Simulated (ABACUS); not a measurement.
CSO:

```xyz
3
Lattice="2.6007 -3.6279 0.0000 2.6007 3.6279 0.0000 -0.9310 0.0000 4.1416" Properties=species:S:1:pos:R:3 pbc="T T T"
S     0.6916    0.0000    4.1354
O     3.6703    0.0000    1.8075
C     2.7876    0.0000    1.0286
```

The cell comes from a database or a generator and needn't be the stable form of this composition.

Below is the output of ABACUS 3.10.1 for this cell. Logs are shortened: lines on timing, memory, paths and dates and some standing lists are left out, and cuts for length are marked.

```text
ABACUS v3.10.1

               Atomic-orbital Based Ab-initio Computation at UStc

 ------------------------------------------------------------------------------------

 READING GENERAL INFORMATION
                           global_out_dir = OUT.CSO/
                           global_in_card = INPUT
                               pseudo_dir = ./
                              orbital_dir =
                                    DSIZE = 4
                                    GSIZE = 1

 READING UNITCELL INFORMATION
                                    ntype = 3
                  lattice constant (Bohr) = 1.88973
              lattice constant (Angstrom) = 1

 READING ATOM TYPE 1
                               atom label = S
                      L=0, number of zeta = 1
                      L=1, number of zeta = 1
                      L=2, number of zeta = 1
             number of atom for this type = 1

 READING ATOM TYPE 2
                               atom label = O
                      L=0, number of zeta = 1
                      L=1, number of zeta = 1
                      L=2, number of zeta = 1
             number of atom for this type = 1

 READING ATOM TYPE 3
                               atom label = C
                      L=0, number of zeta = 1
                      L=1, number of zeta = 1
                      L=2, number of zeta = 1
             number of atom for this type = 1

                        TOTAL ATOM NUMBER = 3
DIRECT COORDINATES
    atom                   x                   y                   z     mag                  vx                  vy                  vz
taud_S1            0.3116820000        0.3116820000        0.9985050000  0.0000        0.0000000000        0.0000000000        0.0000000000
taud_O1            0.7837420000        0.7837420000        0.4364290000  0.0000        0.0000000000        0.0000000000        0.0000000000
taud_C1            0.5803870000        0.5803870000        0.2483450000  0.0000        0.0000000000        0.0000000000        0.0000000000

                          Volume (Bohr^3) = 527.401
                             Volume (A^3) = 78.1526

 Lattice vectors: (Cartesian coordinate: in unit of a_0)
[... 168 lines left out ...]
 projector 1 L=0
 projector 2 L=0
 projector 3 L=1
 projector 4 L=1
      TOTAL NUMBER OF NONLOCAL PROJECTORS = 24

 Init Non-Local PseudoPotential table :
 Init Non-Local-Pseudopotential done.

                                     npwx = 8532

 -------------------------------------------
 NONSELF-CONSISTENT
 -------------------------------------------
                                 init_chg = file
 try to read charge from file
 Read in the charge density: OUT.CSO//CSO-CHARGE-DENSITY.restart
 try to read kinetic energy density from file
 Read in the kinetic energy density: OUT.CSO//CSO-TAU-DENSITY.restart

 PW ALGORITHM --------------- ION=   1  ELEC=   1--------------------------------

 k(1/113) Iter steps (avg)=22 threshold=1e-07
 k(2/113) Iter steps (avg)=21 threshold=1e-07
 k(3/113) Iter steps (avg)=22 threshold=1e-07
 k(4/113) Iter steps (avg)=21 threshold=1e-07
 k(5/113) Iter steps (avg)=22 threshold=1e-07
 k(6/113) Iter steps (avg)=23 threshold=1e-07
 k(7/113) Iter steps (avg)=26 threshold=1e-07
 k(8/113) Iter steps (avg)=25 threshold=1e-07
 k(9/113) Iter steps (avg)=22 threshold=1e-07
 k(10/113) Iter steps (avg)=23 threshold=1e-07
 k(11/113) Iter steps (avg)=23 threshold=1e-07
 k(12/113) Iter steps (avg)=27 threshold=1e-07
 k(13/113) Iter steps (avg)=22 threshold=1e-07
 k(14/113) Iter steps (avg)=24 threshold=1e-07
 k(15/113) Iter steps (avg)=21 threshold=1e-07
 k(16/113) Iter steps (avg)=23 threshold=1e-07
[... 14 lines left out ...]
 k(27/113) Iter steps (avg)=22 threshold=1e-07
 k(28/113) Iter steps (avg)=21 threshold=1e-07
 k(29/113) Iter steps (avg)=23 threshold=1e-07
[... levels at 29 k points of this process ...]

 Density error is 0.00000000000
                          Error Threshold = 1.00000000000e-07
----------------------------------------------------------
     Energy           Rydberg                 eV
----------------------------------------------------------
 E_KohnSham     -63.7715583593       -867.6565640262
 E_KS(sigma->0) -63.7715583593       -867.6565640262
 E_Harris       -63.7715583593       -867.6565640262
 E_band         -11.0442482103       -150.2647057862
 E_one_elec     -44.5590092899       -606.2564235772
 E_Hartree      26.7555209814        364.0275383062
 E_xc           -14.7397987409       -200.5452502501
 E_Ewald        -31.2282713099       -424.8824285052
 E_entropy(-TS) 0.0000000000         0.0000000000
 E_descf        0.0000000000         0.0000000000
 E_exx          0.0000000000         0.0000000000
 E_Fermi        0.0133689470         0.1818938559
----------------------------------------------------------

 charge density convergence is achieved
 final etot is -867.65656403 eV
 EFERMI = 0.18189385591 eV

 STATE ENERGY(eV) AND OCCUPATIONS    NSPIN == 1
 1/29 kpoint (Cartesian) = 0.0000 0.0000 0.0000 (8517 pws)
       1       -24.7163      0.0176991
       2       -16.3694      0.0176991
       3       -9.18590      0.0176991
       4       -6.52546      0.0176991
       5       -6.45647      0.0176991
       6       -6.44333      0.0176991
[... 98 lines left out ...]
       5       -6.58433      0.0176991
       6       -6.51768      0.0176991
[... 10 lines left out ...]
      17        12.6791        0.00000
      18        14.4302        0.00000

[... levels at 23 further k points ...]

 --------------------------------------------
 !FINAL_ETOT_IS -867.6565640261670 eV
 --------------------------------------------

 Output bands in file: OUT.CSO/BANDS_1.dat
```

Task: What input gives this log?

Result: Band structure with r2SCAN, no spin polarisation. The files as run (others can give the same):

INPUT
```
INPUT_PARAMETERS
suffix              CSO
calculation         nscf
basis_type          pw
pseudo_dir          ./
symmetry            -1
dft_functional      MGGA_X_R2SCAN+MGGA_C_R2SCAN
ecutwfc             97.0
pseudo_rcut         7
nspin               1
nbands              18
ks_solver           dav
smearing_method     fd
smearing_sigma      0.00367493
scf_thr             1e-08
scf_nmax            100
mixing_type         broyden
mixing_beta         0.7
mixing_tau          1
init_chg            file
pw_diag_thr         1e-07
out_band            1
kpar                4
```

STRU
```
ATOMIC_SPECIES
S 32.0600 S_ONCV_PBE-1.2.upf
O 15.9990 O_ONCV_PBE-1.2.upf
C 12.0110 C_ONCV_PBE-1.2.upf

LATTICE_CONSTANT
1.8897261246

LATTICE_VECTORS
2.6007160000 -3.6278610000 0.0000000000
2.6007160000 3.6278610000 0.0000000000
-0.9309900000 0.0000000000 4.1416230000

ATOMIC_POSITIONS
Direct

S
0.0
1
0.3116820000 0.3116820000 0.9985050000 1 1 1

O
0.0
1
0.7837420000 0.7837420000 0.4364290000 1 1 1

C
0.0
1
0.5803870000 0.5803870000 0.2483450000 1 1 1
```

KPT
```
K_POINTS
14
Line
0.00000000 0.00000000 0.00000000 10 // G
0.37847676 0.37847676 -0.54599140 10 // Y
0.43642187 0.43642187 -0.47724065 10 // F
0.32053166 0.32053166 0.38525784 10 // H
0.00000000 0.00000000 0.50000000 10 // Z
0.50000000 -0.50000000 0.50000000 10 // I
0.56357813 -0.43642187 0.47724065 1 // F1
0.67946834 -0.32053166 -0.38525784 10 // H1
0.62152324 -0.37847676 -0.45400860 10 // Y1
0.50000000 -0.50000000 0.00000000 10 // X
0.00000000 0.00000000 0.00000000 10 // G
0.50000000 0.00000000 -0.50000000 1 // N
0.50000000 0.00000000 0.00000000 10 // M
0.00000000 0.00000000 0.00000000 1 // G
```

Potentials or basis: SG15 ONCV 1.2 PBE, plane waves.
Run with:
```sh
$ OMP_NUM_THREADS=1 mpirun -np 4 abacus > log
```

Caveat: the density is read from an earlier self-consistent run, whose mesh may be coarse.

A run of the ABACUS calculation behind this (3 atoms in its input, one SCF iteration) took 82 s of wall time on 4 MPI ranks of Intel Xeon 6975P-C (Granite Rapids). The host was shared, so the time is rough.
